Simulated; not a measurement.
# CH₃NOSSi: reading failed and doubtful runs

Aim: try 3 inputs for CH₃NOSSi as typed, read how each ends, and find what has to change.

The runs use an electronic-structure code, Gaussian basis; the settings change from run to run.

## Step 1: The relaxed structure

An earlier PBE0-D4 in a triple-zeta def2 set relaxation fixed the geometry.

SMILES `N=C1S[SiH]1O`, 8 atoms, charge 0, spin multiplicity 1.

Atoms are counted from 1 here; the program's logs count them from 0.

Bond lengths: N1–C2 1.252 Å, N1–H6 1.020 Å, C2–S3 1.831 Å, C2–Si4 1.825 Å, S3–Si4 2.100 Å, Si4–O5 1.628 Å, Si4–H7 1.472 Å, O5–H8 0.960 Å. Angles: C2–N1–H6 110.6°, N1–C2–S3 127.6°, N1–C2–Si4 162.3°, S3–C2–Si4 70.1°, C2–S3–Si4 54.8°, C2–Si4–S3 55.1°, C2–Si4–O5 124.0°, C2–Si4–H7 122.3°, S3–Si4–O5 121.8°, S3–Si4–H7 120.6°, O5–Si4–H7 106.1°, Si4–O5–H8 117.8°.

## Step 2: Try 1

The input, in.yaml:

```yaml
crystal:
  periodic: [false, false, false]
  atoms:
    - {symbol: N, position_ang: [0.180674, 1.835632, 1.363790]}
    - {symbol: C, position_ang: [0.056856, 0.710651, 0.859560]}
    - {symbol: S, position_ang: [-0.280015, -1.119280, 1.387378]}
    - {symbol: Si, position_ang: [0.112814, -0.784840, -0.437357]}
    - {symbol: O, position_ang: [-0.880560, -1.062361, -1.552921]}
    - {symbol: H, position_ang: [0.229279, 2.340633, 0.838200]}
    - {symbol: H, position_ang: [1.543002, -1.046354, -1.072670]}
    - {symbol: H, position_ang: [-1.712782, -0.904952, -1.300416]}
basis:
  gaussian: {orbitals: 6-31G}
hamiltonian: {xc: {name: B3LYP}}
relax: {f_tol: 0.001, max_steps: 2}
```

Started as:

```bash
$ dft run in.yaml --threads 2 --pin off --events-out ev --progress --plain --max-ram 4352MiB
```

The program printed:

```text
Functional definition: B3LYP
  name "B3LYP"
  cite "Stephens, Devlin, Chabalowski & Frisch, J. Phys. Chem. 98, 11623 (1994) doi:10.1021/j100096a001"
  cite "Becke, Phys. Rev. A 38, 3098 (1988) doi:10.1103/PhysRevA.38.3098"
  cite "Lee, Yang & Parr, Phys. Rev. B 37, 785 (1988) doi:10.1103/PhysRevB.37.785"
  cite "Vosko, Wilk & Nusair, Can. J. Phys. 58, 1200 (1980) doi:10.1139/p80-159"
  parameter a0 = 0.2
  parameter ax = 0.72
  parameter ac = 0.81
  exchange = (1 - a0 - ax)*slater_x + ax*b88_x + a0*exact_x
  correlation = (1 - ac)*vwn_rpa_c + ac*lyp_c
773 factors; integrals over basis functions are off by at most 1.7e-4 eV
mean field evaluation 1: about -23313.9982 eV, gradient 7.6e1 eV
mean field evaluation 2: about -23266.4436 eV, gradient 1.5e2 eV
mean field evaluation 4: about -23325.2737 eV, gradient 1.1e1 eV
mean field evaluation 8: about -23325.6029 eV, gradient 3.5e-1 eV
mean field evaluation 16: about -23325.6032 eV, gradient 2.1e-5 eV
mean field -23325.60324725 eV, -857.2001086747 hartree, gradient 2.1e-5 eV, S^2 0.000000; 0 other end points of the search recorded, 0 dependent functions left out
the calculation of the forces begins
reference -23325.60348622 eV, -857.2001174567 hartree; 27, 27 occupied and 32, 32 virtual orbitals, 773 factors
relax step   1: F+E_penalty+E_count = -23325.60324725 eV  Δ(F+E_penalty+E_count) = +0.000e0 eV  max|allowed force component| = 2.556e1 eV/Å  Δτ_max = 0.0000 Å  (28 SCF iters, accepted)
these checks for a lower state are left out or cut short: starts, cluster_reference, orbital_swaps, neighbouring_geometries, increment
773 factors; integrals over basis functions are off by at most 1.6e-4 eV
mean field -23331.72452248 eV, -857.4250613904 hartree, gradient 1.0e-5 eV, S^2 0.000000; 0 other end points of the search recorded, 0 dependent functions left out
the calculation of the forces begins
reference -23331.72476218 eV, -857.4250701992 hartree; 27, 27 occupied and 32, 32 virtual orbitals, 773 factors
relax step   2: F+E_penalty+E_count = -23331.72452248 eV  Δ(F+E_penalty+E_count) = -6.121e0 eV  max|allowed force component| = 3.973e0 eV/Å  Δτ_max = 0.1990 Å  (37 SCF iters, accepted)
Error: geometry relaxation did not converge after 2 steps: max|allowed force component| = 3.97e0 eV/Å (threshold 1.0e-3). Raise `relax.max_steps` over both its present limit and 2, loosen `relax.f_tol`, or start from a geometry closer to equilibrium. Where this run's directory can be resumed (`checkpoint.write`), a resume goes on for up to `relax.max_steps` more
```

Run time: 3.6 s. Hardware: 2 threads of Arm Neoverse V1, shared host; peak memory 0.43 GiB.

What is wrong: The run did not converge. The relaxation is allowed too few steps for its threshold. The start was also shaken off the relaxed geometry, so there is far to go. To mend it, raise relax.max_steps.

## Step 3: Try 2

The input, in.yaml:

```yaml
crystal:
  periodic: [false, false, false]
  atoms:
    - {symbol: N, position_ang: [0.190863, 1.673758, 1.393294]}
    - {symbol: C, position_ang: [0.219834, 0.565647, 0.811552]}
    - {symbol: S, position_ang: [-0.007878, -1.092762, 1.554459]}
    - {symbol: Si, position_ang: [0.323030, -0.715292, -0.484637]}
    - {symbol: O, position_ang: [-0.831642, -0.972784, -1.603435]}
    - {symbol: H, position_ang: [0.347304, 2.431877, 0.729125]}
    - {symbol: H, position_ang: [1.597601, -1.091483, -1.118195]}
    - {symbol: H, position_ang: [-1.746812, -0.855962, -1.337863]}
basis:
  gaussian: {orbitals: ANO-RCC-VTZP}
hamiltonian: {xc: {name: HF}}
correlation: {active_space: {window: {electrons: 40, orbitals: 30}}}
output: {forces: true}
```

The command is unchanged.

The program printed:

```text
Functional definition: HF
  name "HF"
  cite "Fock, Z. Phys. 61, 126 (1930) doi:10.1007/BF01340294"
  parent pbe
  exchange = exact_x
  correlation = 0
1204 factors; integrals over basis functions are off by at most 8.5e-4 eV
mean field evaluation 1: about -23323.5897 eV, gradient 4.6e1 eV
mean field evaluation 2: about -23323.7720 eV, gradient 4.6e1 eV
mean field evaluation 4: about -23328.2902 eV, gradient 4.2e0 eV
mean field evaluation 8: about -23328.3978 eV, gradient 6.4e-1 eV
mean field evaluation 16: about -23328.4034 eV, gradient 3.5e-6 eV
mean field -23328.40341626 eV, -857.3030129879 hartree, gradient 3.5e-6 eV, S^2 0.000000; 0 other end points of the search recorded, 0 dependent functions left out
reference -23328.40341626 eV, -857.3030129879 hartree; 27, 27 occupied and 173, 173 virtual orbitals, 1204 factors
Error: with its determinants' occupation strings and the model space of its search, the run needs 172.56 GiB of memory, and 4.25 GiB are given
refused for memory
```

It took 28 s on 2 threads of Arm Neoverse V1, shared host; peak memory 0.99 GiB.

Diagnosis: The run stopped with a refusal. It says: «with its determinants' occupation strings and the model space of its search, the run needs 172.56 GiB of memory, and 4.25 GiB are given» The job doesn't fit into the memory allowed. It asks for 172.56 GiB, and 4.25 GiB are there. Fix: give it more memory, or shrink what the message names as the largest carriers.

## Step 4: Try 3

The input, in.yaml:

```yaml
crystal:
  periodic: [false, false, false]
  atoms:
    - {symbol: N, position_ang: [0.115086, 1.790079, 1.315144]}
    - {symbol: C, position_ang: [0.289262, 0.532321, 0.898526]}
    - {symbol: S, position_ang: [0.010133, -1.211220, 1.550836]}
    - {symbol: Si, position_ang: [0.362032, -0.679596, -0.536339]}
    - {symbol: O, position_ang: [-0.946348, -1.044483, -1.614721]}
    - {symbol: H, position_ang: [0.442236, 2.357362, 0.788501]}
    - {symbol: H, position_ang: [1.665258, -1.190892, -1.190644]}
    - {symbol: H, position_ang: [-1.613236, -0.996125, -1.294074]}
basis:
  gaussian: {orbitals: def2-mTZVP}
hamiltonian: {xc: {name: B3LYP}}
relax: {f_tol: 0.001, max_steps: 2}
output: {forces: true}
```

Same command.

The program printed:

```text
Functional definition: B3LYP
  name "B3LYP"
  cite "Stephens, Devlin, Chabalowski & Frisch, J. Phys. Chem. 98, 11623 (1994) doi:10.1021/j100096a001"
  cite "Becke, Phys. Rev. A 38, 3098 (1988) doi:10.1103/PhysRevA.38.3098"
  cite "Lee, Yang & Parr, Phys. Rev. B 37, 785 (1988) doi:10.1103/PhysRevB.37.785"
  cite "Vosko, Wilk & Nusair, Can. J. Phys. 58, 1200 (1980) doi:10.1139/p80-159"
  parameter a0 = 0.2
  parameter ax = 0.72
  parameter ac = 0.81
  exchange = (1 - a0 - ax)*slater_x + ax*b88_x + a0*exact_x
  correlation = (1 - ac)*vwn_rpa_c + ac*lyp_c
1114 factors; integrals over basis functions are off by at most 5.1e-4 eV
mean field evaluation 1: about -23317.5754 eV, gradient 9.6e1 eV
mean field evaluation 2: about -23194.3841 eV, gradient 2.0e2 eV
mean field evaluation 4: about -23333.6753 eV, gradient 2.6e1 eV
mean field evaluation 8: about -23334.9600 eV, gradient 4.3e-1 eV
mean field evaluation 16: about -23334.9969 eV, gradient 1.5e-4 eV
mean field -23334.99687732 eV, -857.5453182127 hartree, gradient 2.8e-5 eV, S^2 0.000000; 0 other end points of the search recorded, 0 dependent functions left out
the calculation of the forces begins
reference -23334.99712414 eV, -857.5453272830 hartree; 27, 27 occupied and 88, 88 virtual orbitals, 1114 factors
relax step   1: F+E_penalty+E_count = -23334.99687732 eV  Δ(F+E_penalty+E_count) = +0.000e0 eV  max|allowed force component| = 2.584e1 eV/Å  Δτ_max = 0.0000 Å  (30 SCF iters, accepted)
these checks for a lower state are left out or cut short: starts, cluster_reference, orbital_swaps, neighbouring_geometries, increment
1114 factors; integrals over basis functions are off by at most 9.9e-4 eV
mean field -23338.88242750 eV, -857.6881095481 hartree, gradient 1.4e-5 eV, S^2 0.000000; 0 other end points of the search recorded, 0 dependent functions left out
the calculation of the forces begins
reference -23338.88267535 eV, -857.6881186562 hartree; 27, 27 occupied and 88, 88 virtual orbitals, 1114 factors
relax step   2: F+E_penalty+E_count = -23338.88242750 eV  Δ(F+E_penalty+E_count) = -3.886e0 eV  max|allowed force component| = 1.214e0 eV/Å  Δτ_max = 0.1990 Å  (39 SCF iters, accepted)
Error: geometry relaxation did not converge after 2 steps: max|allowed force component| = 1.21e0 eV/Å (threshold 1.0e-3). Raise `relax.max_steps` over both its present limit and 2, loosen `relax.f_tol`, or start from a geometry closer to equilibrium. Where this run's directory can be resumed (`checkpoint.write`), a resume goes on for up to `relax.max_steps` more
```

Wall time 6.5 s (2 threads of Arm Neoverse V1, shared host); peak memory 0.43 GiB.

Diagnosis: It stopped unconverged. The relaxation is allowed too few steps for its threshold. The start was also shaken off the relaxed geometry, so there is far to go. Fix: raise relax.max_steps.

## Step 5: How the tries ended

| try | level | ended | cause | time |
| --- | --- | --- | --- | --- |
| 1 | B3LYP/6-31G | not converged | the relaxation is allowed too few steps for its threshold | 3.6 s |
| 2 | HF/ANO-RCC-VTZP | refused | the job doesn't fit into the memory allowed | 28 s |
| 3 | B3LYP/def2-mTZVP | not converged | the relaxation is allowed too few steps for its threshold | 6.5 s |

**Reading.** 2 not converged, 1 refused.
